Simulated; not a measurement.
# C2H6Ge2: one molecule under many settings, part 2 of 2

Gaussian basis; the settings change from run to run. Earlier steps stand in the parts before.

## Step 6: B2PLYP/def2-SVPD

Set apart from the defaults: coordinates scaled by 1.05.

Contents of in.yaml:

```yaml
crystal:
  periodic: [false, false, false]
  atoms:
    - {symbol: Ge, position_ang: [1.042519, 2.397460, -0.283872]}
    - {symbol: C, position_ang: [0.257844, 0.576344, -0.068659]}
    - {symbol: C, position_ang: [-0.242330, -0.586303, 0.068865]}
    - {symbol: Ge, position_ang: [-1.025058, -2.408207, 0.284503]}
    - {symbol: H, position_ang: [0.202650, 3.193570, -1.403168]}
    - {symbol: H, position_ang: [0.957066, 3.167359, 1.127495]}
    - {symbol: H, position_ang: [2.578260, 2.247502, -0.743245]}
    - {symbol: H, position_ang: [-1.957229, -2.724709, -0.989421]}
    - {symbol: H, position_ang: [-1.900597, -2.438312, 1.635252]}
    - {symbol: H, position_ang: [0.174235, -3.478462, 0.375401]}
basis:
  gaussian: {orbitals: def2-SVPD}
hamiltonian: {xc: {name: B2PLYP}}
```

Launch:

```
> dft run in.yaml --threads 4 --pin off --events-out ev --progress --plain --max-ram 10444MiB
```

Output:

```text
Functional definition: B2PLYP
  name "B2PLYP"
  cite "Grimme, J. Chem. Phys. 124, 034108 (2006) doi:10.1063/1.2148954"
  cite "Becke, Phys. Rev. A 38, 3098 (1988) doi:10.1103/PhysRevA.38.3098"
  cite "Lee, Yang & Parr, Phys. Rev. B 37, 785 (1988) doi:10.1103/PhysRevB.37.785"
  parameter a = 0.53
  parameter c = 0.27
  exchange = (1 - a)*b88_x + a*exact_x
  correlation = (1 - c)*lyp_c + c*(mp2_os + mp2_ss)
1616 factors; integrals over basis functions are off by at most 1.2e-3 eV
mean field evaluation 1: about -115157.6658 eV, gradient 3.2e1 eV
mean field evaluation 2: about -115157.7570 eV, gradient 3.2e1 eV
mean field evaluation 4: about -115160.3880 eV, gradient 1.8e0 eV
mean field evaluation 8: about -115160.4025 eV, gradient 9.9e-2 eV
mean field evaluation 16: about -115160.4025 eV, gradient 4.0e-5 eV
mean field -115160.40254616 eV, -4232.0667350471 hartree, gradient 1.4e-6 eV, S^2 0.000000; 0 other end points of the search recorded, 0 dependent functions left out
20 core orbitals not correlated: weight in the atoms' cores, before any rotation towards them, 1.000 or more for the frozen orbitals, at most 0.000 for the correlated occupied ones
reference -115160.40276532 eV, -4232.0667431009 hartree; 21, 21 occupied and 123, 123 virtual orbitals, 1616 factors
second order -25.28400421 eV of doubles, -0.00000000 eV of singles
Total energy: -115167.22944646 eV, -4232.3176190054 hartree
```

It took 4 s on 4 threads of Arm Neoverse V2, shared host.

## Step 7: rPW86-PBE/aug-cc-pVDZ

This run has atoms shaken by 0.08 Å, D3(BJ) with three-body dispersion.

Contents of in.yaml:

```yaml
crystal:
  periodic: [false, false, false]
  atoms:
    - {symbol: Ge, position_ang: [0.915497, 2.291155, -0.329435]}
    - {symbol: C, position_ang: [0.174482, 0.618142, -0.005377]}
    - {symbol: C, position_ang: [-0.250615, -0.695542, 0.132950]}
    - {symbol: Ge, position_ang: [-0.916228, -2.354704, 0.296303]}
    - {symbol: H, position_ang: [0.170507, 3.088431, -1.349051]}
    - {symbol: H, position_ang: [0.856075, 3.046611, 1.020418]}
    - {symbol: H, position_ang: [2.350523, 2.119008, -0.823884]}
    - {symbol: H, position_ang: [-1.874939, -2.674142, -0.905144]}
    - {symbol: H, position_ang: [-1.716370, -2.382601, 1.521557]}
    - {symbol: H, position_ang: [0.023000, -3.249339, 0.392295]}
basis:
  gaussian: {orbitals: aug-cc-pVDZ}
hamiltonian: {xc: {name: rPW86-PBE}, dispersion: d3bjatm}
output: {forces: true}
```

Same command.

Output:

```text
Functional definition: rPW86-PBE
  name "rPW86-PBE"
  cite "Murray, Lee & Langreth, J. Chem. Theory Comput. 5, 2754 (2009) doi:10.1021/ct900365q"
  cite "Perdew, Burke & Ernzerhof, Phys. Rev. Lett. 77, 3865 (1996) doi:10.1103/PhysRevLett.77.3865"
  parent pbe
  exchange = rpw86_x
  correlation = pbe_c
1730 factors; their error is unknown
mean field evaluation 1: about -115244.9700 eV, gradient 4.8e1 eV
mean field evaluation 2: about -115226.7957 eV, gradient 8.7e1 eV
mean field evaluation 4: about -115248.7137 eV, gradient 3.6e1 eV
mean field evaluation 8: about -115251.9735 eV, gradient 1.4e-1 eV
mean field evaluation 16: about -115251.9193 eV, gradient 3.8e-5 eV
mean field -115251.91925847 eV, -4235.4299121922 hartree, gradient 3.8e-5 eV, S^2 0.000000; 0 other end points of the search recorded, 0 dependent functions left out
the calculation of the forces begins
reference -115251.91948020 eV, -4235.4299203404 hartree; 41, 41 occupied and 131, 131 virtual orbitals, 1730 factors
Total energy: -115252.11709859 eV, -4235.4371826826 hartree
Atom 0 at     0.915497     2.291155    -0.329435 Å, force     0.685465     0.753873     0.702572 eV/Å
Atom 1 at     0.174482     0.618142    -0.005377 Å, force    -3.313677    -9.821324     0.896141 eV/Å
Atom 2 at    -0.250615    -0.695542     0.132950 Å, force     3.911816    11.412925    -1.323234 eV/Å
Atom 3 at    -0.916228    -2.354704     0.296303 Å, force    -5.401762     1.958268    -1.502899 eV/Å
Atom 4 at     0.170507     3.088431    -1.349051 Å, force    -0.646082     0.398672    -0.709376 eV/Å
Atom 5 at     0.856075     3.046611     1.020418 Å, force     0.123799     0.095983     0.031125 eV/Å
Atom 6 at     2.350523     2.119008    -0.823884 Å, force     0.392342    -0.065236    -0.030577 eV/Å
Atom 7 at    -1.874939    -2.674142    -0.905144 Å, force     0.189538     0.084615     0.138338 eV/Å
Atom 8 at    -1.716370    -2.382601     1.521557 Å, force    -1.040636    -0.050714     1.432897 eV/Å
Atom 9 at     0.023000    -3.249339     0.392295 Å, force     5.099198    -4.767062     0.365013 eV/Å
Dipole moment:     0.063808    -0.022029    -0.037199 e Å
```

Wall time 7.5 s (4 threads of Arm Neoverse V2, shared host).

Largest force 12.137 eV/Å, dipole 0.37 D.

## Step 8: PBE0-DH/STO-3G

Options: high accuracy, the search for lower states set to full.

Contents of in.yaml:

```yaml
crystal:
  periodic: [false, false, false]
  atoms:
    - {symbol: Ge, position_ang: [0.992876, 2.283295, -0.270354]}
    - {symbol: C, position_ang: [0.245565, 0.548899, -0.065389]}
    - {symbol: C, position_ang: [-0.230791, -0.558383, 0.065586]}
    - {symbol: Ge, position_ang: [-0.976246, -2.293530, 0.270955]}
    - {symbol: H, position_ang: [0.193000, 3.041495, -1.336350]}
    - {symbol: H, position_ang: [0.911492, 3.016532, 1.073805]}
    - {symbol: H, position_ang: [2.455486, 2.140478, -0.707853]}
    - {symbol: H, position_ang: [-1.864028, -2.594961, -0.942306]}
    - {symbol: H, position_ang: [-1.810092, -2.322202, 1.557383]}
    - {symbol: H, position_ang: [0.165938, -3.312821, 0.357525]}
basis:
  gaussian: {orbitals: STO-3G}
hamiltonian: {xc: {name: PBE0-DH}}
accuracy: high
scf: {lower_state_search: full}
output: {forces: true}
```

Same command.

Output:

```text
Functional definition: PBE0-DH
  name "PBE0-DH"
  cite "Brémond & Adamo, J. Chem. Phys. 135, 024106 (2011) doi:10.1063/1.3604569"
  cite "Perdew, Burke & Ernzerhof, Phys. Rev. Lett. 77, 3865 (1996) doi:10.1103/PhysRevLett.77.3865"
  parameter a = 1/2
  parameter c = 1/8
  exchange = (1 - a)*pbe_x + a*exact_x
  correlation = (1 - c)*pbe_c + c*(mp2_os + mp2_ss)
834 factors; integrals over basis functions are off by at most 1.6e-8 eV
mean field evaluation 1: about -113860.6164 eV, gradient 1.5e1 eV
mean field evaluation 2: about -113860.5557 eV, gradient 1.5e1 eV
mean field evaluation 4: about -113861.4544 eV, gradient 5.7e-1 eV
mean field evaluation 8: about -113861.4561 eV, gradient 9.3e-3 eV
mean field evaluation 16: about -113861.4561 eV, gradient 4.8e-8 eV
mean field -113861.45610779 eV, -4184.3313338943 hartree, gradient 4.8e-8 eV, S^2 0.000000; 0 other end points of the search recorded, 0 dependent functions left out
20 core orbitals not correlated: weight in the atoms' cores, before any rotation towards them, 1.000 or more for the frozen orbitals, at most 0.000 for the correlated occupied ones
reference -113861.45610916 eV, -4184.3313339446 hartree; 21, 21 occupied and 11, 11 virtual orbitals, 834 factors
second order -8.50381502 eV of doubles, -0.00000000 eV of singles
the calculation of the forces begins
Total energy: -113862.51908603 eV, -4184.3703976243 hartree
Atom 0 at     0.992876     2.283295    -0.270354 Å, force    -0.152960    -0.354971     0.041945 eV/Å
Atom 1 at     0.245565     0.548899    -0.065389 Å, force     0.598544     1.386976    -0.163743 eV/Å
Atom 2 at    -0.230791    -0.558383     0.065586 Å, force    -0.595770    -1.388103     0.164346 eV/Å
Atom 3 at    -0.976246    -2.293530     0.270955 Å, force     0.152700     0.355067    -0.042057 eV/Å
Atom 4 at     0.193000     3.041495    -1.336350 Å, force     1.072623    -0.946422     1.394954 eV/Å
Atom 5 at     0.911492     3.016532     1.073805 Å, force     0.128493    -0.913485    -1.772313 eV/Å
Atom 6 at     2.455486     2.140478    -0.707853 Å, force    -1.900423     0.237896     0.568983 eV/Å
Atom 7 at    -1.864028    -2.594961    -0.942306 Å, force     1.145130     0.346162     1.600313 eV/Å
Atom 8 at    -1.810092    -2.322202     1.557383 Å, force     1.074229    -0.012342    -1.684624 eV/Å
Atom 9 at     0.165938    -3.312821     0.357525 Å, force    -1.522566     1.289221    -0.107804 eV/Å
Dipole moment:     0.000178    -0.000072     0.000041 e Å
```

Wall time 3.8 s (4 threads of Arm Neoverse V2, shared host).

Largest force 1.998 eV/Å, dipole 0.00 D.

## Step 9: r2SCAN50/6-31G*

Set apart from the defaults: atoms shaken by 0.08 Å.

Contents of in.yaml:

```yaml
crystal:
  periodic: [false, false, false]
  atoms:
    - {symbol: Ge, position_ang: [1.004005, 2.338967, -0.208931]}
    - {symbol: C, position_ang: [0.260381, 0.461307, -0.070038]}
    - {symbol: C, position_ang: [-0.273890, -0.564244, 0.153358]}
    - {symbol: Ge, position_ang: [-0.932054, -2.394193, 0.435295]}
    - {symbol: H, position_ang: [0.260550, 3.105828, -1.273867]}
    - {symbol: H, position_ang: [0.826109, 3.088128, 0.972826]}
    - {symbol: H, position_ang: [2.579279, 2.210456, -0.670746]}
    - {symbol: H, position_ang: [-1.921656, -2.524664, -0.911866]}
    - {symbol: H, position_ang: [-1.814244, -2.356693, 1.492686]}
    - {symbol: H, position_ang: [0.142639, -3.364598, 0.471958]}
basis:
  gaussian: {orbitals: "6-31G*"}
hamiltonian: {xc: {name: r2SCAN50}}
output: {forces: true}
```

The command is unchanged.

Output:

```text
Functional definition: r2SCAN50
  name "r2SCAN50"
  cite "Bursch, Neugebauer, Ehlert & Grimme, J. Chem. Phys. 156, 134105 (2022) doi:10.1063/5.0086040"
  cite "Furness, Kaplan, Ning, Perdew & Sun, J. Phys. Chem. Lett. 11, 8208 (2020) doi:10.1021/acs.jpclett.0c02405"
  cite "Furness, Kaplan, Ning, Perdew & Sun, J. Phys. Chem. Lett. 11, 9248 (2020) doi:10.1021/acs.jpclett.0c03077"
  parent r2scan
  parameter a = 0.5
  parameter k0 = 0.174
  parameter k1 = 0.065
  parameter a1 = 4.9479
  exchange = (1 - a)*r2scan_x(k0 = k0, k1 = k1, a1 = a1) + a*exact_x
  correlation = r2scan_c
1100 factors; integrals over basis functions are off by at most 4.0e-4 eV
mean field evaluation 1: about -115182.1008 eV, gradient 3.2e1 eV
mean field evaluation 2: about -115182.6791 eV, gradient 2.8e1 eV
mean field evaluation 4: about -115184.7514 eV, gradient 1.5e0 eV
mean field evaluation 8: about -115184.9486 eV, gradient 3.6e-1 eV
mean field evaluation 16: about -115184.9489 eV, gradient 7.5e-5 eV
mean field -115184.94893969 eV, -4232.9687983709 hartree, gradient 7.5e-5 eV, S^2 0.000000; 0 other end points of the search recorded, 0 dependent functions left out
the calculation of the forces begins
reference -115184.94894964 eV, -4232.9687987367 hartree; 41, 41 occupied and 71, 71 virtual orbitals, 1100 factors
Total energy: -115184.94894964 eV, -4232.9687987367 hartree
Atom 0 at     1.004005     2.338967    -0.208931 Å, force     1.260082    -3.389245    -2.698000 eV/Å
Atom 1 at     0.260381     0.461307    -0.070038 Å, force     2.251434     5.615300    -0.530322 eV/Å
Atom 2 at    -0.273890    -0.564244     0.153358 Å, force    -1.532275    -4.763166     0.960084 eV/Å
Atom 3 at    -0.932054    -2.394193     0.435295 Å, force    -0.223317     2.674817    -5.014064 eV/Å
Atom 4 at     0.260550     3.105828    -1.273867 Å, force    -0.177550    -0.042703    -0.394643 eV/Å
Atom 5 at     0.826109     3.088128     0.972826 Å, force    -0.180707     1.068186     2.443630 eV/Å
Atom 6 at     2.579279     2.210456    -0.670746 Å, force    -1.677766     0.133346     0.613188 eV/Å
Atom 7 at    -1.921656    -2.524664    -0.911866 Å, force     1.275756    -0.239142     1.509683 eV/Å
Atom 8 at    -1.814244    -2.356693     1.492686 Å, force    -2.091719    -0.098688     3.040189 eV/Å
Atom 9 at     0.142639    -3.364598     0.471958 Å, force     1.096061    -0.958706     0.070255 eV/Å
Dipole moment:     0.048230    -0.043405     0.202568 e Å
```

It took 3.4 s on 4 threads of Arm Neoverse V2, shared host.

Largest force 6.073 eV/Å, dipole 1.02 D.

## Step 10: All runs side by side

| level | charge | multiplicity | geometry | functions | energy (eV) | time |
| --- | --- | --- | --- | --- | --- | --- |
| r2SCAN50/STO-3G | 1 | 2 | relaxed | 52 | -113877.821 | 48 s |
| wB97X/cc-pVTZ-DK | 0 | 1 | shaken | 230 | -116397.566 | 7.5 s |
| PBE0/STO-3G | 0 | 1 | scaled | 52 | -113865.052 | 0.55 s |
| wB97/def2-SVP | 0 | 1 | relaxed | 122 | -115197.691 | 11 s |
| B2PLYP/def2-SVPD | 0 | 1 | scaled | 164 | -115167.229 | 4 s |
| rPW86-PBE/aug-cc-pVDZ | 0 | 1 | shaken | 172 | -115252.117 | 7.5 s |
| PBE0-DH/STO-3G | 0 | 1 | relaxed | 52 | -113862.519 | 3.8 s |
| r2SCAN50/6-31G* | 0 | 1 | shaken | 112 | -115184.949 | 3.4 s |

## Step 11: What came out

This closing draws on all 2 parts.

```
                                         quantity                  value
                                             runs                      8
                                         quickest    PBE0/STO-3G, 0.55 s
                                          slowest  r2SCAN50/STO-3G, 48 s
spread of total energies, same state and geometry              1335.2 eV
                  dipole, same state and geometry         0.00 to 0.00 D
```

r2SCAN50/STO-3G took 87 times as long as PBE0/STO-3G. The jobs differ in tasks and options as well as level. Total energies at one charge and spin differ by 1335 eV between levels, so only differences within one level mean anything. At the PBE0-D4/def2-TZVP geometry and in the same state, runs without warnings or point charges leave forces up to 2.00 eV/Å (PBE0-DH/STO-3G), against 12.1 eV/Å where the atoms were moved.
